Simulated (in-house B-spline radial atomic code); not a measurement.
**Md²¹⁺: ionisation energy by several methods**

How far do functionals differ on the ionisation energy of Md²¹⁺? Each run solves Md²¹⁺ and then the next ion ([Xe] 4f14 5d10 6s1).

The numbers are computed with in-house B-spline radial atomic code version 1 (Dirac-Coulomb, several functionals; spherical all-electron atom at the radial basis limit), except any that are marked as measured or tabulated.

### Step 1. The system

```
element       : mendelevium (Z = 101)
charge        : +21
electrons     : 80
configuration : [Xe] 4f14 5d10 6s2
nucleus       : Fermi, rms radius 5.892 fm
```

Outer shells as boxes (Hund's rule):

[Xe] 4f14 5d10 6s2
```
[Xe] core
4f [↑↓][↑↓][↑↓][↑↓][↑↓][↑↓][↑↓]
5d [↑↓][↑↓][↑↓][↑↓][↑↓]
6s [↑↓]
```

### Step 2. BLYP, a GGA

Settings of the run:

```ini
Z = 101
electrons = 80.0
configuration = [Xe] 4f14 5d10 6s2
hamiltonian = dirac
method = b88,lyp
spin_polarised = False
nucleus = fermi
rms_radius = 5.892056891708521
mass_number = 258
atomic_mass = 258.098433634
speed_of_light = 137.035999084
```

The program writes no log. Results of the run, from its result record (rounded, main fields):

```text
status: converged
scf [iteration, energy, orbital gradient]:
  - [1, -35616.4650697, 2.75]
  - [2, -35656.0778548, 1.07]
  - [3, -35666.2300896, 0.266]
  - [4, -35666.8304455, 0.0826]
  - [5, -35666.8679741, 0.0292]
  - [6, -35666.8761735, 0.00813]
  - [7, -35666.8765707, 0.000107]
  - [8, -35666.8765708, 1.74e-06]
  - [9, -35666.8765708, 4.18e-08]
energy [hartree]: {"total": -35666.8765708, "kinetic": 46287.7134127, "nuclear": -93016.0473977, "coulomb": 11614.4895765, "xc": -553.032162302}
breit [hartree]: {"gaunt": 59.47388, "retardation": -6.188068, "frequency_dependence": -1.5655}
qed [hartree]: {"self_energy": 51.68424, "uehling": -15.06847, "wichmann_kroll": 0.8824047}
recoil [hartree]: 0.04083313
total_with_corrections [hartree]: -35577.617257
orbitals [hartree, bohr; first row names the columns]:
  - ["name", "occ", "eps", "<r>", "<r^2>", "<1/r>", "r_max", "density_at_nucleus", "small_component", "breit_shift", "self_energy", "hyperfine_A/g_I (MHz)"]
  - ["1s1/2", 2.0, -5375.352, 0.011814, 0.00019899, 146.38, 0.0067781, 4432200.0, 0.15887, 26.224, 19.07, 733680000.0]
  - ["2s1/2", 2.0, -1056.2016, 0.048658, 0.002882, 37.893, 0.041836, 834040.0, 0.038212, 3.7591, 3.3981, 126670000.0]
  - ["2p1/2", 2.0, -1024.1303, 0.038768, 0.0019341, 37.991, 0.028907, 123470.0, 0.038524, 5.9925, 0.6578, 44855000.0]
  - ["2p3/2", 4.0, -797.79848, 0.050309, 0.0030887, 25.415, 0.039092, "-", 0.031149, 3.5111, 0.44188, 2200700.0]
  - ["3s1/2", 2.0, -287.87128, 0.12734, 0.018735, 13.614, 0.11882, 202780.0, 0.013297, 0.92549, 0.81043, 30379000.0]
  - ["3p1/2", 2.0, -272.80687, 0.11881, 0.016622, 13.551, 0.10919, 33875.0, 0.013296, 1.3824, 0.18954, 11176000.0]
  - ["3p3/2", 4.0, -219.37399, 0.13939, 0.022624, 10.21, 0.12916, "-", 0.011116, 0.83324, 0.12888, 548130.0]
  - ["3d3/2", 4.0, -195.65792, 0.11952, 0.01677, 10.112, 0.098549, "-", 0.011011, 0.74677, 0.0019497, 291690.0]
  - ["3d5/2", 6.0, -185.47537, 0.12541, 0.018336, 9.511, 0.10369, "-", 0.010502, 0.5808, 0.022897, 105900.0]
  - ["4s1/2", 2.0, -90.217335, 0.27404, 0.08497, 5.8539, 0.26304, 57559.0, 0.0050251, 0.2723, 0.22843, 8592300.0]
  - ["4p1/2", 2.0, -83.156624, 0.27062, 0.08356, 5.7532, 0.25794, 9658.1, 0.0049329, 0.38675, 0.051998, 3118300.0]
  - ["4p3/2", 4.0, -68.50204, 0.30942, 0.10876, 4.6085, 0.29537, "-", 0.0040953, 0.22539, 0.035152, 151770.0]
  - ["4d3/2", 4.0, -57.361414, 0.30247, 0.10534, 4.4396, 0.28171, "-", 0.0038797, 0.186, 0.0013006, 75638.0]
  - ["4d5/2", 6.0, -54.766468, 0.31344, 0.11288, 4.2275, 0.29196, "-", 0.0036896, 0.14273, 0.0064421, 27295.0]
  - ["5s1/2", 2.0, -33.966656, 0.54568, 0.33252, 2.721, 0.52965, 16734.0, 0.0018386, 0.081342, 0.066281, 2495600.0]
  - ["5p1/2", 2.0, -30.962839, 0.55805, 0.34907, 2.6227, 0.53836, 2720.7, 0.0017473, 0.10887, 0.014505, 873330.0]
  - ["5p3/2", 4.0, -26.84932, 0.62766, 0.44063, 2.206, 0.60757, "-", 0.0014635, 0.063039, 0.0099507, 43125.0]
  - ["4f5/2", 6.0, -40.131097, 0.29466, 0.10064, 3.9992, 0.24252, "-", 0.0033538, 0.10084, -0.0012754, 14466.0]
  - ["4f7/2", 8.0, -39.399964, 0.29983, 0.10404, 3.9199, 0.24688, "-", 0.0032755, 0.08056, 0.0010568, 7605.3]
  - ["5d3/2", 4.0, -22.31272, 0.66314, 0.49521, 2.0365, 0.63303, "-", 0.0012892, 0.046403, 0.00038708, 19615.0]
  - ["5d5/2", 6.0, -21.640934, 0.68265, 0.52435, 1.9614, 0.65255, "-", 0.0012327, 0.035515, 0.0017159, 7123.4]
  - ["6s1/2", 2.0, -16.806327, 0.99464, 1.0966, 1.4263, 0.99134, 5684.5, 0.00075415, 0.027667, 0.022502, 847490.0]
sum_r [bohr^k]: {"-1": 921.2757, "1": 25.72007, "2": 14.11344}
density_at_nucleus [bohr^-3]: 11437450.0
radius_at_0.001 [bohr]: 1.911
radius_enclosing [bohr]: {"0.5": 0.2481, "0.9": 0.7076, "0.99": 1.156}
slater [hartree]:
  F0(5d3/2,5d3/2): 1.3516
  F2(5d3/2,5d3/2): 0.71672
  F0(5d3/2,5d5/2): 1.3316
  F2(5d3/2,5d5/2): 0.70583
  G2(5d3/2,5d5/2): 0.70251
  G4(5d3/2,5d5/2): 0.48478
  F0(5d3/2,6s1/2): 1.0347
  G2(5d3/2,6s1/2): 0.16862
  F0(5d5/2,5d5/2): 1.3128
  F2(5d5/2,5d5/2): 0.69736
  F4(5d5/2,5d5/2): 0.48109
  F0(5d5/2,6s1/2): 1.0273
  G2(5d5/2,6s1/2): 0.1864
  F0(6s1/2,6s1/2): 0.90019
ionisation_energy [hartree]: 17.2264643
ionisation_energy_with_corrections [hartree]: 17.1961558
```

It took 3.2 s on 1 thread, shared host.

The run also solves the next ion with the same method; the record keeps the difference, ionisation_energy. radius_at_0.001 is where the density falls to 0.001 electrons per bohr³.

Radial density 4πr²n(r) and radial functions P(r) = rR(r):

```csv
r (bohr),4πr²n,5d5/2,6s1/2
0.00129,51.89,0.0001,0.1418
0.00195,79.78,0.0002,0.1710
0.00296,114.7,0.0006,0.1951
0.00448,148.3,0.0019,0.2012
0.00679,166.2,0.0058,0.1699
0.0103,157.9,0.0173,0.0779
0.0156,143.6,0.0487,-0.0800
0.0237,166.8,0.1260,-0.2504
0.0359,200.2,0.2817,-0.2752
0.0544,171.8,0.5048,0.0023
0.0824,181.4,0.6074,0.3814
0.125,180.3,0.2113,0.1872
0.189,128.6,-0.6181,-0.4989
0.287,138.4,-0.7063,-0.1483
0.435,59.44,0.5986,0.7873
0.659,40.51,1.4484,-0.2047
1.00,10.50,0.7577,-1.2747
1.52,0.6278,0.1044,-0.5096
2.30,0.002351,0.0025,-0.0339
3.48,5.686e-08,0.0000,-0.0002
```

On the record's full grid the radial density has clear maxima near r = 0.0068, 0.036, 0.10, 0.23 bohr.

X-ray form factor of the spherical density:

```csv
sinθ/λ (1/Å),f (electrons)
0,80.000
0.1,78.975
0.2,76.068
0.3,71.731
0.4,66.556
0.6,55.850
0.8,46.755
1,39.797
1.4,30.130
1.8,23.345
2.5,16.153
4,10.449
6,6.009
```

### Step 3. LDA (VWN5)

The settings differ from step 2 so:

```diff
@@ -4,3 +4,3 @@
 hamiltonian = dirac
-method = b88,lyp
+method = lda,vwn
 spin_polarised = False
```

From the record:

```text
status: converged
iterations: 9
energy [hartree]: {"total": -35647.7240052, "kinetic": 46242.3564091, "nuclear": -92969.2052471, "coulomb": 11612.8434394, "xc": -533.718606581}
breit [hartree]: {"gaunt": 59.41997, "retardation": -6.185093, "frequency_dependence": -1.563605}
qed [hartree]: {"self_energy": 51.58325, "uehling": -15.03117, "wichmann_kroll": 0.8807638}
recoil [hartree]: 0.04080688
total_with_corrections [hartree]: -35558.5790851
orbitals [hartree, bohr; first row names the columns]:
  - ["name", "occ", "eps", "<r>"]
  - ["1s1/2", 2.0, -5371.1603, 0.011822]
  - ["2s1/2", 2.0, -1055.4595, 0.048687]
  - ["2p1/2", 2.0, -1023.6572, 0.038785]
  - ["2p3/2", 4.0, -797.61247, 0.05032]
  - ["3s1/2", 2.0, -287.6949, 0.12742]
  - ["3p1/2", 2.0, -272.71241, 0.11886]
  - ["3p3/2", 4.0, -219.35338, 0.13944]
  - ["3d3/2", 4.0, -195.66434, 0.11955]
  - ["3d5/2", 6.0, -185.48751, 0.12544]
  - ["4s1/2", 2.0, -90.159348, 0.2742]
  - ["4p1/2", 2.0, -83.135833, 0.2707]
  - ["4p3/2", 4.0, -68.489848, 0.30963]
  - ["4d3/2", 4.0, -57.37406, 0.30258]
  - ["4d5/2", 6.0, -54.779498, 0.31358]
  - ["5s1/2", 2.0, -33.985583, 0.54552]
  - ["5p1/2", 2.0, -30.991678, 0.55775]
  - ["5p3/2", 4.0, -26.861783, 0.62773]
  - ["4f5/2", 6.0, -40.165257, 0.29468]
  - ["4f7/2", 8.0, -39.433953, 0.29985]
  - ["5d3/2", 4.0, -22.33474, 0.66309]
  - ["5d5/2", 6.0, -21.660516, 0.68273]
  - ["6s1/2", 2.0, -16.835095, 0.9928]
sum_r [bohr^k]: {"-1": 920.8104, "1": 25.71975, "2": 14.10825}
ionisation_energy [hartree]: 17.253428
ionisation_energy_with_corrections [hartree]: 17.2231178
```

Run time: 2.6 s. Hardware: 1 thread, shared host.

### Step 4. PBE, a GGA

The settings differ from step 3 so:

```diff
@@ -4,3 +4,3 @@
 hamiltonian = dirac
-method = lda,vwn
+method = pbe,pbe
 spin_polarised = False
```

From the record:

```text
status: converged
iterations: 9
energy [hartree]: {"total": -35665.2543872, "kinetic": 46284.0189441, "nuclear": -93012.4292132, "coulomb": 11614.5587462, "xc": -551.402864313}
breit [hartree]: {"gaunt": 59.46634, "retardation": -6.187054, "frequency_dependence": -1.565232}
qed [hartree]: {"self_energy": 51.68062, "uehling": -15.06721, "wichmann_kroll": 0.8823464}
recoil [hartree]: 0.04083498
total_with_corrections [hartree]: -35576.0037371
orbitals [hartree, bohr; first row names the columns]:
  - ["name", "occ", "eps", "<r>"]
  - ["1s1/2", 2.0, -5374.9588, 0.011814]
  - ["2s1/2", 2.0, -1056.1183, 0.04866]
  - ["2p1/2", 2.0, -1024.0044, 0.038771]
  - ["2p3/2", 4.0, -797.72358, 0.050311]
  - ["3s1/2", 2.0, -287.86692, 0.12734]
  - ["3p1/2", 2.0, -272.79026, 0.11881]
  - ["3p3/2", 4.0, -219.36823, 0.1394]
  - ["3d3/2", 4.0, -195.652, 0.11953]
  - ["3d5/2", 6.0, -185.4719, 0.12542]
  - ["4s1/2", 2.0, -90.237651, 0.27404]
  - ["4p1/2", 2.0, -83.171128, 0.27063]
  - ["4p3/2", 4.0, -68.520376, 0.30938]
  - ["4d3/2", 4.0, -57.377004, 0.30245]
  - ["4d5/2", 6.0, -54.782444, 0.31341]
  - ["5s1/2", 2.0, -33.979536, 0.54583]
  - ["5p1/2", 2.0, -30.974718, 0.55821]
  - ["5p3/2", 4.0, -26.86836, 0.62762]
  - ["4f5/2", 6.0, -40.145801, 0.29465]
  - ["4f7/2", 8.0, -39.414808, 0.29982]
  - ["5d3/2", 4.0, -22.329565, 0.66298]
  - ["5d5/2", 6.0, -21.658327, 0.68239]
  - ["6s1/2", 2.0, -16.801112, 0.99363]
sum_r [bohr^k]: {"-1": 921.2397, "1": 25.71595, "2": 14.10453}
ionisation_energy [hartree]: 17.2198485
ionisation_energy_with_corrections [hartree]: 17.1894878
```

Wall time 2.7 s (1 thread, shared host).

### Step 5. All methods side by side

| method | rung | total energy (hartree) | ΔSCF (eV) | with Breit, QED, recoil (eV) | −ε highest (eV) | corrected ΔSCF less tabulated (eV) |
| --- | --- | --- | --- | --- | --- | --- |
| LDA (VWN5) | LDA | -35647.7240 | 469.49 | 468.66 | 458.11 (6s1/2) | +6.66 |
| BLYP | GGA | -35666.8766 | 468.76 | 467.93 | 457.32 (6s1/2) | +5.93 |
| PBE | GGA | -35665.2544 | 468.58 | 467.75 | 457.18 (6s1/2) | +5.75 |

What this shows: Tables give 462 ± 4 eV (tabulated theoretical; NIST Atomic Spectra Database) for the ionisation energy. PBE misses by +5.75 eV, the least, and LDA (VWN5) by +6.66 eV (1.4 %), the most. All methods miss on the same side by much the same amount, which points to something that they share. Open shells are averaged (over orientations, and over spins where the run is restricted), while tables refer to the lowest levels.

Members of this set that are not shown: 1 used exact exchange with fractional occupations of an open shell, which is unsound here.

Cost against accuracy (CPU time on one thread of a shared host; * marks runs that also wrote radial tables):

| method | CPU time | miss (eV) |
| --- | --- | --- |
| LDA (VWN5) | 2.6 s | +6.66 |
| PBE | 2.7 s | +5.75 |
| BLYP* | 3.2 s | +5.93 |
